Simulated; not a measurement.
# (4-tert-butylphenyl)diphenylsulfonium bromide (C₂₂H₂₃BrS): a spread of methods and bases, part 2 of 2

Gaussian basis; the settings change from run to run. The steps go on from the part before.

**4. PBEsol/def2-mTZVP**

Options: charge +1, multiplicity 2, coordinates scaled by 1.25, density fitting with def2-universal-jkfit, the search for lower states set to off.

File in.yaml:

```yaml
crystal:
  periodic: [false, false, false]
  atoms:
    - {symbol: C, position_ang: [6.192323, -0.372068, -1.828967]}
    - {symbol: C, position_ang: [5.149522, -0.245305, -0.216269]}
    - {symbol: C, position_ang: [5.758164, 1.292824, 0.785613]}
    - {symbol: C, position_ang: [5.432226, -1.851165, 0.824147]}
    - {symbol: C, position_ang: [3.271751, -0.061502, -0.578179]}
    - {symbol: C, position_ang: [2.131233, 0.101651, 0.762457]}
    - {symbol: C, position_ang: [0.411526, 0.269857, 0.495050]}
    - {symbol: C, position_ang: [-0.203912, 0.242717, -1.151575]}
    - {symbol: S, position_ang: [-2.415968, 0.516586, -1.588385]}
    - {symbol: C, position_ang: [-2.875857, 1.909884, 0.237291]}
    - {symbol: C, position_ang: [-2.447301, 3.593941, -0.021928]}
    - {symbol: C, position_ang: [-2.832781, 4.784612, 1.203292]}
    - {symbol: C, position_ang: [-3.672593, 4.299004, 2.667898]}
    - {symbol: C, position_ang: [-4.120074, 2.619757, 2.904090]}
    - {symbol: C, position_ang: [-3.724758, 1.413115, 1.689576]}
    - {symbol: C, position_ang: [-3.467930, -1.340883, -0.863494]}
    - {symbol: C, position_ang: [-2.647631, -2.605085, 0.025900]}
    - {symbol: C, position_ang: [-3.582820, -3.983474, 0.578262]}
    - {symbol: C, position_ang: [-5.304304, -4.078061, 0.256135]}
    - {symbol: C, position_ang: [-6.102695, -2.792417, -0.637127]}
    - {symbol: C, position_ang: [-5.187683, -1.415295, -1.210168]}
    - {symbol: C, position_ang: [0.887779, 0.082518, -2.511604]}
    - {symbol: C, position_ang: [2.609726, -0.053822, -2.210310]}
    - {symbol: H, position_ang: [6.059037, 0.758230, -2.620888]}
    - {symbol: H, position_ang: [7.534713, -0.499469, -1.508875]}
    - {symbol: H, position_ang: [5.839875, -1.477192, -2.588186]}
    - {symbol: H, position_ang: [5.091667, 1.423492, 1.993990]}
    - {symbol: H, position_ang: [7.112502, 1.179337, 1.063095]}
    - {symbol: H, position_ang: [5.563861, 2.462665, 0.066696]}
    - {symbol: H, position_ang: [5.000234, -2.972881, 0.132703]}
    - {symbol: H, position_ang: [6.781442, -2.011337, 1.104067]}
    - {symbol: H, position_ang: [4.752871, -1.810761, 2.031915]}
    - {symbol: H, position_ang: [2.589498, 0.106021, 2.059446]}
    - {symbol: H, position_ang: [-0.435868, 0.429936, 1.564351]}
    - {symbol: H, position_ang: [-1.803184, 3.969676, -1.180388]}
    - {symbol: H, position_ang: [-2.487564, 6.102189, 1.007235]}
    - {symbol: H, position_ang: [-3.985509, 5.236306, 3.624665]}
    - {symbol: H, position_ang: [-4.781977, 2.235875, 4.047915]}
    - {symbol: H, position_ang: [-4.075209, 0.098345, 1.880939]}
    - {symbol: H, position_ang: [-1.295533, -2.536004, 0.255640]}
    - {symbol: H, position_ang: [-2.949710, -4.996121, 1.261297]}
    - {symbol: H, position_ang: [-6.027512, -5.163557, 0.692210]}
    - {symbol: H, position_ang: [-7.449048, -2.869517, -0.908453]}
    - {symbol: H, position_ang: [-5.791312, -0.423859, -1.946765]}
    - {symbol: H, position_ang: [0.361954, 0.006637, -3.784982]}
    - {symbol: H, position_ang: [3.441880, -0.169992, -3.296584]}
    - {symbol: Br, position_ang: [-2.305025, -1.405409, -4.562762]}
basis:
  gaussian: {orbitals: def2-mTZVP, fitting: {mean_field: def2-universal-jkfit}}
total_charge: 1
magnetization: {spin_polarized: true, initial_magnetization: 1}
hamiltonian: {xc: {name: PBEsol}}
scf: {lower_state_search: off}
output: {forces: true}
```

Run with:

```
> dft run in.yaml --threads 2 --pin off --events-out ev --progress --plain --max-ram 22528MiB --backend cuda --devices 0, --max-vram 18GiB
```

Log:

```text
Functional definition: PBEsol
  name "PBEsol"
  cite "Perdew et al., Phys. Rev. Lett. 100, 136406 (2008) doi:10.1103/PhysRevLett.100.136406"
  cite "Perdew, Burke & Ernzerhof, Phys. Rev. Lett. 77, 3865 (1996) doi:10.1103/PhysRevLett.77.3865"
  parent pbesol
  exchange = pbesol_x
  correlation = pbesol_c
these checks for a lower state are left out or cut short: stability, starts, cluster_reference, orbital_swaps, neighbouring_geometries, increment
2458 factors; integrals over basis functions are off by at most 6.9e-1 eV
mean field evaluation 1: about -103758.7049 eV, gradient 8.4e1 eV
mean field evaluation 2: about -103413.9352 eV, gradient 2.4e2 eV
mean field evaluation 4: about -103546.1167 eV, gradient 1.4e2 eV
mean field evaluation 8: about -103803.2534 eV, gradient 2.5e0 eV
mean field evaluation 16: about -103803.3583 eV, gradient 8.8e-1 eV
mean field -103803.36772257 eV, -3814.7034033548 hartree, gradient 9.4e-6 eV, S^2 0.755170; 0 other end points of the search recorded, 0 dependent functions left out
the calculation of the forces begins
reference -103803.36783977 eV, -3814.7034076619 hartree; 103, 102 occupied and 442, 443 virtual orbitals, 2458 factors
Total energy: -103803.36783977 eV, -3814.7034076619 hartree
Atom 0 at     6.192323    -0.372068    -1.828967 Å, force     0.373886    -0.042830    -0.647792 eV/Å
Atom 1 at     5.149522    -0.245305    -0.216269 Å, force     0.528763    -0.064046     0.162370 eV/Å
Atom 2 at     5.758164     1.292824     0.785613 Å, force     0.194675     0.714855     0.364802 eV/Å
Atom 3 at     5.432226    -1.851165     0.824147 Å, force     0.033916    -0.718048     0.382970 eV/Å
Atom 4 at     3.271751    -0.061502    -0.578179 Å, force    -2.359738     0.217922    -0.432962 eV/Å
Atom 5 at     2.131233     0.101651     0.762457 Å, force    -1.060681     0.070579    -1.797729 eV/Å
Atom 6 at     0.411526     0.269857     0.495050 Å, force     1.372829    -0.242407    -1.284137 eV/Å
Atom 7 at    -0.203912     0.242717    -1.151575 Å, force     3.844425    -0.268745     0.689549 eV/Å
Atom 8 at    -2.415968     0.516586    -1.588385 Å, force     1.012584    -1.312670     3.455157 eV/Å
Atom 9 at    -2.875857     1.909884     0.237291 Å, force    -1.069325     3.100547     2.755502 eV/Å
Atom 10 at    -2.447301     3.593941    -0.021928 Å, force    -0.881664    -0.415874     1.626577 eV/Å
Atom 11 at    -2.832781     4.784612     1.203292 Å, force    -0.714565    -2.270290     0.456001 eV/Å
Atom 12 at    -3.672593     4.299004     2.667898 Å, force     0.542905    -1.605426    -1.714615 eV/Å
Atom 13 at    -4.120074     2.619757     2.904090 Å, force     1.177574     0.832746    -1.892904 eV/Å
Atom 14 at    -3.724758     1.413115     1.689576 Å, force     0.460366     1.769018    -0.294000 eV/Å
Atom 15 at    -3.467930    -1.340883    -0.863494 Å, force    -1.964407    -2.966549     1.186064 eV/Å
Atom 16 at    -2.647631    -2.605085     0.025900 Å, force    -1.975570    -0.256096    -0.350310 eV/Å
Atom 17 at    -3.582820    -3.983474     0.578262 Å, force    -1.064464     1.707770    -1.218085 eV/Å
Atom 18 at    -5.304304    -4.078061     0.256135 Å, force     1.250682     1.843810    -0.789070 eV/Å
Atom 19 at    -6.102695    -2.792417    -0.637127 Å, force     2.350447     0.119135     0.337013 eV/Å
Atom 20 at    -5.187683    -1.415295    -1.210168 Å, force     0.686129    -1.594725     1.000029 eV/Å
Atom 21 at     0.887779     0.082518    -2.511604 Å, force     0.643548    -0.211709     1.737845 eV/Å
Atom 22 at     2.609726    -0.053822    -2.210310 Å, force    -1.426059     0.107194     1.447776 eV/Å
Atom 23 at     6.059037     0.758230    -2.620888 Å, force     0.307087    -3.449324     2.595500 eV/Å
Atom 24 at     7.534713    -0.499469    -1.508875 Å, force    -4.279072     0.409468    -0.791495 eV/Å
Atom 25 at     5.839875    -1.477192    -2.588186 Å, force     0.977616     3.394355     2.494701 eV/Å
Atom 26 at     5.091667     1.423492     1.993990 Å, force     1.978955    -0.557364    -3.802331 eV/Å
Atom 27 at     7.112502     1.179337     1.063095 Å, force    -4.244914     0.152717    -0.974518 eV/Å
Atom 28 at     5.563861     2.462665     0.066696 Å, force     0.538134    -3.767783     2.129313 eV/Å
Atom 29 at     5.000234    -2.972881     0.132703 Å, force     1.307702     3.623559     2.039141 eV/Å
Atom 30 at     6.781442    -2.011337     1.104067 Å, force    -4.188763     0.695505    -0.985421 eV/Å
Atom 31 at     4.752871    -1.810761     2.031915 Å, force     2.054537     0.038545    -3.802915 eV/Å
Atom 32 at     2.589498     0.106021     2.059446 Å, force    -1.506966    -0.001544    -4.199425 eV/Å
Atom 33 at    -0.435868     0.429936     1.564351 Å, force     2.661468    -0.468976    -3.534073 eV/Å
Atom 34 at    -1.803184     3.969676    -1.180388 Å, force    -2.084271    -1.237628     3.782702 eV/Å
Atom 35 at    -2.487564     6.102189     1.007235 Å, force    -1.106399    -4.296704     0.591155 eV/Å
Atom 36 at    -3.985509     5.236306     3.624665 Å, force     1.010762    -3.058314    -3.123152 eV/Å
Atom 37 at    -4.781977     2.235875     4.047915 Å, force     2.154292     1.188159    -3.730955 eV/Å
Atom 38 at    -4.075209     0.098345     1.880939 Å, force     1.157171     4.248858    -0.707902 eV/Å
Atom 39 at    -1.295533    -2.536004     0.255640 Å, force    -4.385265    -0.145289    -0.796008 eV/Å
Atom 40 at    -2.949710    -4.996121     1.261297 Å, force    -2.018086     3.315370    -2.236098 eV/Å
Atom 41 at    -6.027512    -5.163557     0.692210 Å, force     2.357373     3.540920    -1.418029 eV/Å
Atom 42 at    -7.449048    -2.869517    -0.908453 Å, force     4.388925     0.287492     0.850118 eV/Å
Atom 43 at    -5.791312    -0.423859    -1.946765 Å, force     1.997375    -3.227558     2.413666 eV/Å
Atom 44 at     0.361954     0.006637    -3.784982 Å, force     1.604733     0.185281     4.086889 eV/Å
Atom 45 at     3.441880    -0.169992    -3.296584 Å, force    -2.702687     0.376025     3.531116 eV/Å
Atom 46 at    -2.305025    -1.405409    -4.562762 Å, force     0.064040     0.240072     0.407969 eV/Å
Dipole moment:    -0.153558     0.314778     1.654940 e Å
Checks for a lower state left out: stability, starts, cluster_reference, orbital_swaps, neighbouring_geometries, increment
```

Wall time 13 s (1 × H100 (card shared with other runs) with 2 threads of AMD EPYC 7R13, shared host); peak host memory 1.1 GiB.

Largest force 4.498 eV/Å, ⟨S²⟩ 0.755.

**5. RPA/6-31G***

Set apart from the defaults: density fitting with def2-universal-jkfit.

File in.yaml:

```yaml
crystal:
  periodic: [false, false, false]
  atoms:
    - {symbol: C, position_ang: [4.953859, -0.297655, -1.463174]}
    - {symbol: C, position_ang: [4.119618, -0.196244, -0.173015]}
    - {symbol: C, position_ang: [4.606531, 1.034259, 0.628490]}
    - {symbol: C, position_ang: [4.345781, -1.480932, 0.659318]}
    - {symbol: C, position_ang: [2.617401, -0.049202, -0.462543]}
    - {symbol: C, position_ang: [1.704986, 0.081321, 0.609966]}
    - {symbol: C, position_ang: [0.329221, 0.215886, 0.396040]}
    - {symbol: C, position_ang: [-0.163130, 0.194174, -0.921260]}
    - {symbol: S, position_ang: [-1.932774, 0.413269, -1.270708]}
    - {symbol: C, position_ang: [-2.300686, 1.527907, 0.189833]}
    - {symbol: C, position_ang: [-1.957841, 2.875153, -0.017542]}
    - {symbol: C, position_ang: [-2.266225, 3.827689, 0.962634]}
    - {symbol: C, position_ang: [-2.938075, 3.439203, 2.134318]}
    - {symbol: C, position_ang: [-3.296059, 2.095806, 2.323272]}
    - {symbol: C, position_ang: [-2.979806, 1.130492, 1.351661]}
    - {symbol: C, position_ang: [-2.774344, -1.072707, -0.690795]}
    - {symbol: C, position_ang: [-2.118105, -2.084068, 0.020720]}
    - {symbol: C, position_ang: [-2.866256, -3.186779, 0.462610]}
    - {symbol: C, position_ang: [-4.243443, -3.262448, 0.204908]}
    - {symbol: C, position_ang: [-4.882156, -2.233933, -0.509702]}
    - {symbol: C, position_ang: [-4.150147, -1.132236, -0.968134]}
    - {symbol: C, position_ang: [0.710224, 0.066015, -2.009283]}
    - {symbol: C, position_ang: [2.087781, -0.043058, -1.768248]}
    - {symbol: H, position_ang: [4.847230, 0.606584, -2.096711]}
    - {symbol: H, position_ang: [6.027770, -0.399576, -1.207100]}
    - {symbol: H, position_ang: [4.671900, -1.181754, -2.070548]}
    - {symbol: H, position_ang: [4.073333, 1.138793, 1.595192]}
    - {symbol: H, position_ang: [5.690002, 0.943470, 0.850476]}
    - {symbol: H, position_ang: [4.451089, 1.970132, 0.053357]}
    - {symbol: H, position_ang: [4.000187, -2.378305, 0.106163]}
    - {symbol: H, position_ang: [5.425153, -1.609069, 0.883254]}
    - {symbol: H, position_ang: [3.802297, -1.448609, 1.625532]}
    - {symbol: H, position_ang: [2.071598, 0.084817, 1.647557]}
    - {symbol: H, position_ang: [-0.348695, 0.343949, 1.251481]}
    - {symbol: H, position_ang: [-1.442547, 3.175741, -0.944310]}
    - {symbol: H, position_ang: [-1.990051, 4.881751, 0.805788]}
    - {symbol: H, position_ang: [-3.188407, 4.189045, 2.899732]}
    - {symbol: H, position_ang: [-3.825582, 1.788700, 3.238332]}
    - {symbol: H, position_ang: [-3.260167, 0.078676, 1.504751]}
    - {symbol: H, position_ang: [-1.036426, -2.028803, 0.204512]}
    - {symbol: H, position_ang: [-2.359768, -3.996897, 1.009038]}
    - {symbol: H, position_ang: [-4.822009, -4.130846, 0.553768]}
    - {symbol: H, position_ang: [-5.959238, -2.295614, -0.726762]}
    - {symbol: H, position_ang: [-4.633049, -0.339087, -1.557412]}
    - {symbol: H, position_ang: [0.289563, 0.005309, -3.027986]}
    - {symbol: H, position_ang: [2.753504, -0.135994, -2.637268]}
    - {symbol: Br, position_ang: [-1.844020, -1.124327, -3.650209]}
basis:
  gaussian: {orbitals: "6-31G*", fitting: {mean_field: def2-universal-jkfit}}
hamiltonian: {xc: {name: HF}}
correlation: {method: rpa}
```

Launched as before.

Log:

```text
Functional definition: HF
  name "HF"
  cite "Fock, Z. Phys. 61, 126 (1930) doi:10.1007/BF01340294"
  parent pbe
  exchange = exact_x
  correlation = 0
2458 factors; integrals over basis functions are off by at most 5.4e-2 eV
mean field evaluation 1: about -103827.5254 eV, gradient 6.1e1 eV
mean field evaluation 2: about -103837.3577 eV, gradient 2.8e1 eV
mean field evaluation 4: about -103839.4721 eV, gradient 3.7e0 eV
mean field evaluation 8: about -103839.5121 eV, gradient 2.2e-6 eV
mean field -103839.51208855 eV, -3816.0316843051 hartree, gradient 2.2e-6 eV, S^2 0.000000; 0 other end points of the search recorded, 0 dependent functions left out; unrestricted orbitals would lower it
36 core orbitals not correlated: weight in the atoms' cores, before any rotation towards them, 1.000 or more for the frozen orbitals, at most 0.000 for the correlated occupied ones
reference -103839.51208855 eV, -3816.0316843051 hartree; 67, 67 occupied and 327, 327 virtual orbitals, 2458 factors
Total energy: -103936.05492350 eV, -3819.5795680503 hartree
```

It took 4 s on 1 × H100 (card shared with other runs) with 2 threads of AMD EPYC 7R13, shared host; peak host memory 2 GiB.

**6. The runs in one table**

| level | charge | multiplicity | geometry | functions | energy (eV) | time |
| --- | --- | --- | --- | --- | --- | --- |
| revPBE0/def2-TZVP | 0 | 3 | shaken | 905 | -104056.855 | 20 s |
| PBE0/def2-SVPD | 0 | 3 | scaled | 692 | -103981.447 | 25 s |
| PBEsol/def2-mTZVP | 1 | 2 | scaled | 545 | -103803.368 | 13 s |
| RPA/6-31G* | 0 | 1 | relaxed | 430 | -103936.055 | 4 s |

**7. Summary of results**

This closing draws on all 2 parts.

| quantity | value |
| --- | --- |
| runs | 4 |
| quickest | RPA/6-31G*, 4 s |
| slowest | PBE0/def2-SVPD, 25 s |

**Reading.** The runs differ in state or geometry as well as level, so their energies can't be set against each other. Run time spans a factor of 6, from RPA/6-31G* to PBE0/def2-SVPD. The jobs differ in tasks and options as well as level.
